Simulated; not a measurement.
# Sn: a frozen normal mode

The task, for Sn: trace the energy along mode 2.

Method: DFT r2SCAN, scalar-relativistic, plane waves, PAW.

3 further runs of the same task are left out: 3 set aside as unsound or not needed. Runs told in other sessions of the task aren't counted.

**1. The starting structure**

It takes space group Im-3m (No. 229, cubic). The conventional cell has a = 3.783 Å, b = 3.783 Å, c = 3.783 Å, α = 90.00°, β = 90.00°, γ = 90.00°. Around Sn (site symmetry m-3m) lie 8 Sn at 3.28 Å.

As a file:

```cif
data_structure
_symmetry_space_group_name_H-M 'Im-3m'
_symmetry_Int_Tables_number 229
_cell_length_a 3.7826
_cell_length_b 3.7826
_cell_length_c 3.7826
_cell_angle_alpha 90.000
_cell_angle_beta 90.000
_cell_angle_gamma 90.000
_cell_volume 54.12
loop_
_atom_site_label
_atom_site_type_symbol
_atom_site_symmetry_multiplicity
_atom_site_Wyckoff_symbol
_atom_site_fract_x
_atom_site_fract_y
_atom_site_fract_z
_atom_site_occupancy
Sn1 Sn 2 a 0.00000 0.00000 0.00000 1
```

It goes back to an entry of the Materials Project, which need not be the stable form.

It is built from the cell relaxed beforehand with the same method (27.06 Å³/atom).

**2. The reference cell**

The cell is repeated 2 times, 2 atoms in all. Reference values: F = -12076.7943 eV; pressure -0.32 GPa; largest force 0.000 eV/Å; gap on the mesh none (metal). It was computed beforehand with the settings of the runs below.

**3. Next: a frozen normal mode**

Mode 2 of the phonon run on this cell, counted from the lowest, is frozen in: each atom moves by x times its row below, so x is the largest displacement.

```
atom      ux      uy     uz
 Sn1  -0.707   0.707  0.000
 Sn2   0.707  -0.707  0.000
```

**4. At x = -0.400 Å**

Contents of input.yaml:

```yaml
crystal:
  lattice:
    - [-1.8912857998, 1.8912857998, 1.8912857998]
    - [1.8912857998, -1.8912857998, 1.8912857998]
    - [3.7825715996, 3.7825715996, 0.0]
  atoms:
    - { symbol: Sn, position: [-0.0747752435, 0.0747752435, 0.0] }
    - { symbol: Sn, position: [0.5747752435, 0.4252247565, 0.5] }
basis:
  ecutwfc: 500
kpoints:
  mp_grid: { grid: [20, 20, 12] }
hamiltonian:
  xc: r2scan
scf:
  occupations: { method: gaussian, width: 0.15 }
output:
  forces: true
  stress: true
  eigenvalues: true
```

Launch:

```console
> dft run input.yaml --threads 2 --pin off --max-ram 5120MiB --backend cpu --events-out ev --progress --plain --runs-dir out
```

Standard output:

```text
Warning: RAYON_NUM_THREADS=2 ignored (pool sized by the plan → 2); use --threads N
Engine: dft, x86_64-unknown-linux-gnu
Pseudopotentials: kind: paw
Pseudopotential: Sn, paw, valence charge 14, recommended cutoff 500 eV (meta_gga), Sn.paw
Functional definition: r2SCAN
  parameter k0 = 0.174
  parameter k1 = 0.065
  parameter a1 = 4.9479
  exchange = r2scan_x(k0 = k0, k1 = k1, a1 = a1)
  correlation = r2scan_c
Crystal: 2 atoms, lattice volume = 54.120 Å³
Basis set: ecut = 500 eV, 1361 PW (Γ), exchange–correlation on 96×96×160 points (64 copies of the dense FFT grid, shifted against one another)
Bands: 18, of which v1, the nominal top of the filled ones, is band 14 counted from 1 (13 counted from 0)
Symmetry: 8 space group operations
Space group: Cmcm (ITA 63), of the structure as read, at distance tolerance 3.8e-5 Å
k-points: 777 of 4800
Non-local potential: Sn, projectors of the file, l = 0: 2, l = 1: 2, l = 2: 2, l = 3: 2
PAW form: soft (Blöchl's): semilocal exchange-correlation on the pseudo side does not see the compensation charge
PAW frozen core: Sn, regenerated for the run's functional (the file was generated under x = pbe(κ = 0.804, μ = 0.2195149727645171), c = pbe(β = 0.06672455060314922))
PAW one-centre angular grid: Sn, 590 points (default); XC on 249 of its mesh's 2787 points in the sphere
Initial density: superposition of atomic densities (neutral atoms: chi_scale 0, normalization atom), corrected by the library's trained network
Initial wavefunctions: pseudopotential atomic-orbital guess
Functional: x = r2scan, c = r2scan; τ floored in thin density (d = 2e-4 eV/Å³)
SCF iter   1: F=—  HF=-12076.779931 eV  |F-HF|=—  |Δ(HF+E_count)|=         —  Δρ=5.39e-3  dr2=6.83e-3  dr2_τ=5.18e-4  ethr=1.77e-3  ⟨swp⟩=5.3  Hψ=67878  notcnv=0
preconditioner: auto → Kerker (q_TF=auto, 2.445 Å⁻¹)  [metal: Δε(μ)=0.011 eV  Ē_g=20.838 eV  σ=0.150 eV  W_gap=0.04  n_scr=18 (ndim 8)  ℏωp=26.7 eV  f_vac=0.000  D(μ)=0.99/eV (n_scr^D=2)]
SCF iter   2: F=—  HF=-12076.794213 eV  |F-HF|=—  |Δ(HF+E_count)|=   1.43e-2  Δρ=2.38e-3  dr2=1.46e-3  dr2_τ=4.90e-5  ethr=2.44e-5  ⟨swp⟩=2.0  Hψ=30637  notcnv=0  defer=17
SCF iter   3: F=—  HF=-12076.795339 eV  |F-HF|=—  |Δ(HF+E_count)|=   1.13e-3  Δρ=9.29e-4  dr2=2.91e-4  dr2_τ=8.76e-6  ethr=5.22e-6  ⟨swp⟩=2.0  Hψ=16924  notcnv=0  defer=17
SCF iter   4: F=—  HF=-12076.795596 eV  |F-HF|=—  |Δ(HF+E_count)|=   2.57e-4  Δρ=2.05e-4  dr2=2.89e-5  dr2_τ=1.12e-7  ethr=1.04e-6  ⟨swp⟩=3.0  Hψ=25247  notcnv=0  defer=17
SCF iter   5: F=—  HF=-12076.795636 eV  |F-HF|=—  |Δ(HF+E_count)|=   4.00e-5  Δρ=6.89e-5  dr2=2.69e-6  dr2_τ=5.92e-8  ethr=1.03e-7  ⟨swp⟩=2.0  Hψ=16949  notcnv=0  defer=17
SCF iter   6: F=-12076.795638 eV  HF=-12076.795638 eV  |F-HF|=8.14e-8  |Δ(HF+E_count)|=   2.00e-6  Δρ=1.40e-5  dr2=8.90e-8  dr2_τ=3.96e-9  ethr=3.57e-10  ⟨swp⟩=5.6  Hψ=74721  notcnv=0
SCF 1 converged in 6 iterations: F = -12076.795638 eV  dr2 = 8.90e-8
SCF converged after 6 iterations
Free energy (F): -12076.795638 eV
Harris-Foulkes:  -12076.795638 eV  (|F-HF|=8.14e-8)
Internal energy: -12076.784490 eV  (E = F + TS)
E sigma→0 (E₀):  -12076.790064 eV
Entropy (-TS):   -0.011148 eV (-5.574 meV/atom)
Fermi energy:    10.885351 eV
--- Per-component energies (eV) ---
  E_band       = -178.921704
  E_kinetic    = 371.601570
  E_local      = -1650.637337  (includes V_loc(G=0)·N_el)
  E_nonlocal   = -66.243850
  E_hartree    = 1042.828502
  E_xc         = -750.008785
  E_vxc        = -209.941287  (∫ρ·V_xc dr)
  E_paw        = -8315.509882  (= ΣΔE_a)
  E_vpaw       = -722.868170  (= ΣTr[D̂ρ^β])
  E_aug_tail   = -0.000001  (compensation charges beyond the density's cutoff)
  E_vtau       = 13.520971  (kinetic-family band-sum trace: ∫τ·v_τ [+ j·A + Jᵃ·Aᵃ] dr)
  E_ewald      = -2710.285347
  E_core_change = 1.470640  (= ΣΔE_core)
  E_smearing   = -0.011148  (= −TS)
  E_closure    = -0.000000  (closes the sum)
  Σ components = -12076.795638   (vs F -12076.795638, Δ=0.00e0)
--- Forces (eV/Å), atoms counted from 1 ---
  atom   1  Sn    -0.01141895     0.01141895     0.00000000
  atom   2  Sn     0.01141895    -0.01141895     0.00000000
  max |Σ_I F_I| component: 1.73e-18 eV/Å
--- Stress (GPa, compression-positive) ---
       -0.084410       0.370753       0.000000
        0.370753      -0.084410      -0.000000
        0.000000      -0.000000       0.977731
  P = ⅓ Tr σ = 0.2696 GPa (2.696 kbar)
--- Band table (eV; the first three rows and the last of 777) ---
  k-point 0: bands = ["-11.5097", "-11.4824", "-11.4541", "-11.4353", "-11.4117", "-11.3844", "-11.3408", "-11.3400", "-11.2836", "-11.2651", "-0.8670", "4.2433", "6.0822", "15.2252", "16.5720", "17.4082", "18.1995", "19.6870"]
  k-point 1: bands = ["-11.5107", "-11.4836", "-11.4539", "-11.4356", "-11.4081", "-11.3850", "-11.3425", "-11.3372", "-11.2850", "-11.2653", "-0.8266", "3.8473", "6.5574", "15.2619", "16.5970", "17.3895", "18.1971", "19.2817"]
  k-point 2: bands = ["-11.5128", "-11.4871", "-11.4532", "-11.4364", "-11.3982", "-11.3859", "-11.3474", "-11.3296", "-11.2894", "-11.2660", "-0.7052", "3.1301", "7.5118", "15.3707", "16.6535", "17.3252", "18.1832", "18.2852"]
  k-point 776: bands = ["-11.4671", "-11.4671", "-11.4413", "-11.4413", "-11.3871", "-11.3871", "-11.2670", "-11.2670", "-11.2364", "-11.2364", "5.7910", "5.7910", "7.0859", "7.0859", "11.8374", "11.8374", "14.0606", "14.0606"]
```

Wall time 42 s (2 threads of Intel Xeon Platinum 8375C at 2.90GHz (Ice Lake), shared host); peak memory 1.1 GiB.

**5. Point x = 0.300 Å**

input.yaml, as its differences from that of step 4:

```diff
@@ -6,4 +6,4 @@
   atoms:
-    - { symbol: Sn, position: [-0.0747752435, 0.0747752435, 0.0] }
-    - { symbol: Sn, position: [0.5747752435, 0.4252247565, 0.5] }
+    - { symbol: Sn, position: [0.0560814326, -0.0560814326, 0.0] }
+    - { symbol: Sn, position: [0.4439185674, 0.5560814326, 0.5] }
 basis:
```

Launch:

```console
> dft run input.yaml --threads 2 --pin off --max-ram 5120MiB --backend cpu --events-out ev --progress --plain --runs-dir out
```

Standard output:

```text
Warning: RAYON_NUM_THREADS=2 ignored (pool sized by the plan → 2); use --threads N
[... 9 set-up lines as earlier in the session ...]
Crystal: 2 atoms, lattice volume = 54.120 Å³
Basis set: ecut = 500 eV, 1361 PW (Γ), exchange–correlation on 96×96×160 points (64 copies of the dense FFT grid, shifted against one another)
Bands: 18, of which v1, the nominal top of the filled ones, is band 14 counted from 1 (13 counted from 0)
[... 2 set-up lines as earlier in the session ...]
k-points: 777 of 4800
[... 7 set-up lines as earlier in the session ...]
SCF iter   1: F=—  HF=-12076.781637 eV  |F-HF|=—  |Δ(HF+E_count)|=         —  Δρ=5.22e-3  dr2=6.28e-3  dr2_τ=5.02e-4  ethr=1.77e-3  ⟨swp⟩=5.3  Hψ=67958  notcnv=0
preconditioner: auto → Kerker (q_TF=auto, 2.445 Å⁻¹)  [metal: Δε(μ)=0.006 eV  Ē_g=20.823 eV  σ=0.150 eV  W_gap=0.02  n_scr=18 (ndim 8)  ℏωp=26.7 eV  f_vac=0.000  D(μ)=1.04/eV (n_scr^D=2)]
SCF iter   2: F=—  HF=-12076.795658 eV  |F-HF|=—  |Δ(HF+E_count)|=   1.40e-2  Δρ=2.42e-3  dr2=1.42e-3  dr2_τ=4.50e-5  ethr=2.24e-5  ⟨swp⟩=2.1  Hψ=28577  notcnv=0  defer=20
SCF iter   3: F=—  HF=-12076.796724 eV  |F-HF|=—  |Δ(HF+E_count)|=   1.07e-3  Δρ=7.97e-4  dr2=2.06e-4  dr2_τ=6.53e-6  ethr=5.07e-6  ⟨swp⟩=2.0  Hψ=16927  notcnv=0  defer=20
SCF iter   4: F=—  HF=-12076.796922 eV  |F-HF|=—  |Δ(HF+E_count)|=   1.98e-4  Δρ=1.86e-4  dr2=2.22e-5  dr2_τ=9.52e-8  ethr=7.36e-7  ⟨swp⟩=2.5  Hψ=24770  notcnv=0  defer=20
SCF iter   5: F=—  HF=-12076.796956 eV  |F-HF|=—  |Δ(HF+E_count)|=   3.41e-5  Δρ=5.80e-5  dr2=2.30e-6  dr2_τ=3.32e-8  ethr=7.94e-8  ⟨swp⟩=2.0  Hψ=16979  notcnv=0  defer=20
SCF iter   6: F=—  HF=-12076.796959 eV  |F-HF|=—  |Δ(HF+E_count)|=   2.72e-6  Δρ=1.54e-5  dr2=1.09e-7  dr2_τ=4.16e-9  ethr=8.21e-9  ⟨swp⟩=2.0  Hψ=23783  notcnv=0  defer=20
SCF iter   7: F=-12076.796959 eV  HF=-12076.796959 eV  |F-HF|=5.24e-9  |Δ(HF+E_count)|=   1.95e-7  Δρ=4.44e-6  dr2=1.10e-8  dr2_τ=2.85e-10  ethr=3.57e-10  ⟨swp⟩=6.5  Hψ=59890  notcnv=0
SCF 1 converged in 7 iterations: F = -12076.796959 eV  dr2 = 1.10e-8
SCF converged after 7 iterations
Free energy (F): -12076.796959 eV
Harris-Foulkes:  -12076.796959 eV  (|F-HF|=5.24e-9)
Internal energy: -12076.785251 eV  (E = F + TS)
E sigma→0 (E₀):  -12076.791105 eV
Entropy (-TS):   -0.011708 eV (-5.854 meV/atom)
Fermi energy:    10.873512 eV
--- Per-component energies (eV) ---
  E_band       = -178.838167
  E_kinetic    = 371.465076
  E_local      = -1645.498525  (includes V_loc(G=0)·N_el)
  E_nonlocal   = -66.257298
  E_hartree    = 1040.318194
  E_xc         = -749.944454
  E_vxc        = -209.853706  (∫ρ·V_xc dr)
  E_paw        = -8315.494740  (= ΣΔE_a)
  E_vpaw       = -722.844478  (= ΣTr[D̂ρ^β])
  E_aug_tail   = -0.000001  (compensation charges beyond the density's cutoff)
  E_vtau       = 13.518489  (kinetic-family band-sum trace: ∫τ·v_τ [+ j·A + Jᵃ·Aᵃ] dr)
  E_ewald      = -2712.844144
  E_core_change = 1.470640  (= ΣΔE_core)
  E_smearing   = -0.011708  (= −TS)
  E_closure    = 0.000000  (closes the sum)
  Σ components = -12076.796959   (vs F -12076.796959, Δ=0.00e0)
--- Forces (eV/Å), atoms counted from 1 ---
  atom   1  Sn    -0.00013812     0.00013812     0.00000000
  atom   2  Sn     0.00013812    -0.00013812     0.00000000
  max |Σ_I F_I| component: 0.00e0 eV/Å
--- Stress (GPa, compression-positive) ---
       -0.319411       0.095136       0.000000
        0.095136      -0.319411       0.000000
       -0.000000       0.000000       0.495193
  P = ⅓ Tr σ = -0.0479 GPa (-0.479 kbar)
--- Band table (eV; the first three rows and the last of 777) ---
  k-point 0: bands = ["-11.5138", "-11.4782", "-11.4534", "-11.4419", "-11.4355", "-11.3599", "-11.3387", "-11.3351", "-11.2873", "-11.2602", "-0.8493", "4.2315", "6.1096", "14.9704", "16.6139", "17.9056", "18.4729", "19.5480"]
  k-point 1: bands = ["-11.5144", "-11.4793", "-11.4529", "-11.4418", "-11.4314", "-11.3627", "-11.3373", "-11.3349", "-11.2866", "-11.2627", "-0.8090", "3.8434", "6.5766", "15.0124", "16.6434", "17.8704", "18.4676", "19.1548"]
  k-point 2: bands = ["-11.5154", "-11.4824", "-11.4514", "-11.4414", "-11.4200", "-11.3675", "-11.3431", "-11.3267", "-11.2852", "-11.2703", "-0.6877", "3.1335", "7.5230", "15.1375", "16.7191", "17.7509", "18.1697", "18.4428"]
  k-point 776: bands = ["-11.4475", "-11.4475", "-11.4404", "-11.4404", "-11.3878", "-11.3878", "-11.2853", "-11.2853", "-11.2364", "-11.2364", "5.6853", "5.6853", "7.2841", "7.2841", "11.8351", "11.8351", "13.8872", "13.8872"]
```

It took 33 s on 2 threads of Intel Xeon Platinum 8375C at 2.90GHz (Ice Lake), shared host; peak memory 1.1 GiB.

**6. x = -0.200 Å**

input.yaml, as its differences from that of step 5:

```diff
@@ -6,4 +6,4 @@
   atoms:
-    - { symbol: Sn, position: [0.0560814326, -0.0560814326, 0.0] }
-    - { symbol: Sn, position: [0.4439185674, 0.5560814326, 0.5] }
+    - { symbol: Sn, position: [-0.0373876218, 0.0373876218, 0.0] }
+    - { symbol: Sn, position: [0.5373876218, 0.4626123782, 0.5] }
 basis:
```

Launch:

```console
> dft run input.yaml --threads 2 --pin off --max-ram 5120MiB --backend cpu --events-out ev --progress --plain --runs-dir out
```

Standard output:

```text
Warning: RAYON_NUM_THREADS=2 ignored (pool sized by the plan → 2); use --threads N
[... 9 set-up lines as earlier in the session ...]
Crystal: 2 atoms, lattice volume = 54.120 Å³
Basis set: ecut = 500 eV, 1361 PW (Γ), exchange–correlation on 96×96×160 points (64 copies of the dense FFT grid, shifted against one another)
Bands: 18, of which v1, the nominal top of the filled ones, is band 14 counted from 1 (13 counted from 0)
[... 2 set-up lines as earlier in the session ...]
k-points: 777 of 4800
[... 7 set-up lines as earlier in the session ...]
SCF iter   1: F=—  HF=-12076.781094 eV  |F-HF|=—  |Δ(HF+E_count)|=         —  Δρ=5.30e-3  dr2=6.39e-3  dr2_τ=4.79e-4  ethr=1.77e-3  ⟨swp⟩=5.3  Hψ=67760  notcnv=0
preconditioner: auto → Kerker (q_TF=auto, 2.445 Å⁻¹)  [metal: Δε(μ)=0.008 eV  Ē_g=20.813 eV  σ=0.150 eV  W_gap=0.03  n_scr=18 (ndim 8)  ℏωp=26.7 eV  f_vac=0.000  D(μ)=1.06/eV (n_scr^D=2)]
SCF iter   2: F=—  HF=-12076.794951 eV  |F-HF|=—  |Δ(HF+E_count)|=   1.39e-2  Δρ=2.26e-3  dr2=1.17e-3  dr2_τ=4.97e-5  ethr=2.28e-5  ⟨swp⟩=2.0  Hψ=30780  notcnv=0  defer=15
SCF iter   3: F=—  HF=-12076.795860 eV  |F-HF|=—  |Δ(HF+E_count)|=   9.09e-4  Δρ=8.69e-4  dr2=2.14e-4  dr2_τ=7.96e-6  ethr=4.19e-6  ⟨swp⟩=2.0  Hψ=16925  notcnv=0  defer=15
SCF iter   4: F=—  HF=-12076.796047 eV  |F-HF|=—  |Δ(HF+E_count)|=   1.87e-4  Δρ=1.69e-4  dr2=1.80e-5  dr2_τ=7.61e-8  ethr=7.63e-7  ⟨swp⟩=3.0  Hψ=25180  notcnv=0  defer=15
SCF iter   5: F=—  HF=-12076.796079 eV  |F-HF|=—  |Δ(HF+E_count)|=   3.15e-5  Δρ=6.10e-5  dr2=2.15e-6  dr2_τ=4.30e-8  ethr=6.43e-8  ⟨swp⟩=2.0  Hψ=17100  notcnv=0  defer=15
SCF iter   6: F=—  HF=-12076.796082 eV  |F-HF|=—  |Δ(HF+E_count)|=   2.98e-6  Δρ=1.49e-5  dr2=1.05e-7  dr2_τ=4.02e-9  ethr=7.69e-9  ⟨swp⟩=2.0  Hψ=24851  notcnv=0  defer=15
SCF iter   7: F=-12076.796082 eV  HF=-12076.796082 eV  |F-HF|=9.30e-9  |Δ(HF+E_count)|=   1.79e-7  Δρ=5.60e-6  dr2=1.46e-8  dr2_τ=3.29e-10  ethr=3.57e-10  ⟨swp⟩=6.5  Hψ=57693  notcnv=0
SCF 1 converged in 7 iterations: F = -12076.796082 eV  dr2 = 1.46e-8
SCF converged after 7 iterations
Free energy (F): -12076.796082 eV
Harris-Foulkes:  -12076.796082 eV  (|F-HF|=9.30e-9)
Internal energy: -12076.784100 eV  (E = F + TS)
E sigma→0 (E₀):  -12076.790091 eV
Entropy (-TS):   -0.011982 eV (-5.991 meV/atom)
Fermi energy:    10.861474 eV
--- Per-component energies (eV) ---
  E_band       = -178.808829
  E_kinetic    = 371.402025
  E_local      = -1642.433391  (includes V_loc(G=0)·N_el)
  E_nonlocal   = -66.256014
  E_hartree    = 1038.820040
  E_xc         = -749.894865
  E_vxc        = -209.772790  (∫ρ·V_xc dr)
  E_paw        = -8315.521066  (= ΣΔE_a)
  E_vpaw       = -722.890149  (= ΣTr[D̂ρ^β])
  E_aug_tail   = -0.000001  (compensation charges beyond the density's cutoff)
  E_vtau       = 13.506637  (kinetic-family band-sum trace: ∫τ·v_τ [+ j·A + Jᵃ·Aᵃ] dr)
  E_ewald      = -2714.371469
  E_core_change = 1.470640  (= ΣΔE_core)
  E_smearing   = -0.011982  (= −TS)
  E_closure    = -0.000000  (closes the sum)
  Σ components = -12076.796082   (vs F -12076.796082, Δ=0.00e0)
--- Forces (eV/Å), atoms counted from 1 ---
  atom   1  Sn     0.00514290    -0.00514290     0.00000000
  atom   2  Sn    -0.00514290     0.00514290     0.00000000
  max |Σ_I F_I| component: 8.67e-19 eV/Å
--- Stress (GPa, compression-positive) ---
       -0.376079      -0.020498      -0.000000
       -0.020498      -0.376079       0.000000
        0.000000       0.000000       0.069036
  P = ⅓ Tr σ = -0.2277 GPa (-2.277 kbar)
--- Band table (eV; the first three rows and the last of 777) ---
  k-point 0: bands = ["-11.5185", "-11.4754", "-11.4562", "-11.4551", "-11.4539", "-11.3395", "-11.3354", "-11.3281", "-11.3086", "-11.2430", "-0.8356", "4.2216", "6.1306", "14.7823", "16.6688", "18.4098", "18.7512", "19.4409"]
  k-point 1: bands = ["-11.5185", "-11.4764", "-11.4556", "-11.4532", "-11.4508", "-11.3450", "-11.3307", "-11.3299", "-11.3071", "-11.2465", "-0.7953", "3.8395", "6.5914", "14.8281", "16.7012", "18.3542", "18.7425", "19.0571"]
  k-point 2: bands = ["-11.5180", "-11.4792", "-11.4538", "-11.4513", "-11.4388", "-11.3516", "-11.3366", "-11.3230", "-11.3042", "-11.2566", "-0.6743", "3.1354", "7.5315", "14.9649", "16.7915", "18.0803", "18.1628", "18.7033"]
  k-point 776: bands = ["-11.4454", "-11.4454", "-11.4280", "-11.4280", "-11.3887", "-11.3887", "-11.3016", "-11.3016", "-11.2381", "-11.2381", "5.5913", "5.5913", "7.4547", "7.4547", "11.8332", "11.8332", "13.7540", "13.7540"]
```

Run time: 33 s. Hardware: 2 threads of Intel Xeon Platinum 8375C at 2.90GHz (Ice Lake), shared host; peak memory 1.1 GiB.

**7. Point x = 0.100 Å**

input.yaml, as its differences from that of step 6:

```diff
@@ -6,4 +6,4 @@
   atoms:
-    - { symbol: Sn, position: [-0.0373876218, 0.0373876218, 0.0] }
-    - { symbol: Sn, position: [0.5373876218, 0.4626123782, 0.5] }
+    - { symbol: Sn, position: [0.0186938109, -0.0186938109, 0.0] }
+    - { symbol: Sn, position: [0.4813061891, 0.5186938109, 0.5] }
 basis:
```

Launch:

```console
> dft run input.yaml --threads 2 --pin off --max-ram 5120MiB --backend cpu --events-out ev --progress --plain --runs-dir out
```

Standard output:

```text
[... 30 lines left out ...]
SCF 1 converged in 6 iterations: F = -12076.794728 eV  dr2 = 9.57e-8
SCF converged after 6 iterations
Free energy (F): -12076.794728 eV
Harris-Foulkes:  -12076.794728 eV  (|F-HF|=1.74e-7)
Internal energy: -12076.782365 eV  (E = F + TS)
E sigma→0 (E₀):  -12076.788547 eV
Entropy (-TS):   -0.012363 eV (-6.181 meV/atom)
Fermi energy:    10.857329 eV
--- Per-component energies (eV) ---
  E_band       = -178.791341
  E_kinetic    = 371.386443
  E_local      = -1640.894616  (includes V_loc(G=0)·N_el)
  E_nonlocal   = -66.250584
  E_hartree    = 1038.069311
  E_xc         = -749.867799
  E_vxc        = -209.713186  (∫ρ·V_xc dr)
  E_paw        = -8315.548602  (= ΣΔE_a)
  E_vpaw       = -722.938925  (= ΣTr[D̂ρ^β])
  E_aug_tail   = -0.000001  (compensation charges beyond the density's cutoff)
  E_vtau       = 13.490480  (kinetic-family band-sum trace: ∫τ·v_τ [+ j·A + Jᵃ·Aᵃ] dr)
  E_ewald      = -2715.147159
  E_core_change = 1.470640  (= ΣΔE_core)
  E_smearing   = -0.012363  (= −TS)
  E_closure    = -0.000000  (closes the sum)
  Σ components = -12076.794728   (vs F -12076.794728, Δ=0.00e0)
--- Forces (eV/Å), atoms counted from 1 ---
  atom   1  Sn    -0.00338587     0.00338587     0.00000000
  atom   2  Sn     0.00338587    -0.00338587     0.00000000
  max |Σ_I F_I| component: 4.34e-19 eV/Å
--- Stress (GPa, compression-positive) ---
       -0.353017      -0.048967       0.000000
       -0.048967      -0.353017       0.000000
        0.000000       0.000000      -0.199235
  P = ⅓ Tr σ = -0.3018 GPa (-3.018 kbar)
--- Band table (eV; the first three rows and the last of 777) ---
  k-point 0: bands = ["-11.5213", "-11.4729", "-11.4681", "-11.4677", "-11.4548", "-11.3313", "-11.3259", "-11.3236", "-11.3224", "-11.2321", "-0.8255", "4.2143", "6.1459", "14.6659", "16.7145", "18.9132", "19.0504", "19.3700"]
  k-point 1: bands = ["-11.5207", "-11.4738", "-11.4670", "-11.4636", "-11.4539", "-11.3341", "-11.3266", "-11.3239", "-11.3203", "-11.2362", "-0.7853", "3.8366", "6.6023", "14.7141", "16.7488", "18.8272", "18.9924", "19.0351"]
  k-point 2: bands = ["-11.5188", "-11.4764", "-11.4639", "-11.4517", "-11.4516", "-11.3388", "-11.3311", "-11.3211", "-11.3184", "-11.2481", "-0.6644", "3.1365", "7.5379", "14.8580", "16.8490", "18.0207", "18.5233", "18.9662"]
  k-point 776: bands = ["-11.4453", "-11.4453", "-11.4174", "-11.4174", "-11.3889", "-11.3889", "-11.3140", "-11.3140", "-11.2392", "-11.2392", "5.5281", "5.5281", "7.5700", "7.5700", "11.8313", "11.8313", "13.6713", "13.6713"]
```

Wall time 34 s (2 threads of Intel Xeon Platinum 8375C at 2.90GHz (Ice Lake), shared host); peak memory 1.1 GiB.

[end of part 1 of 2]
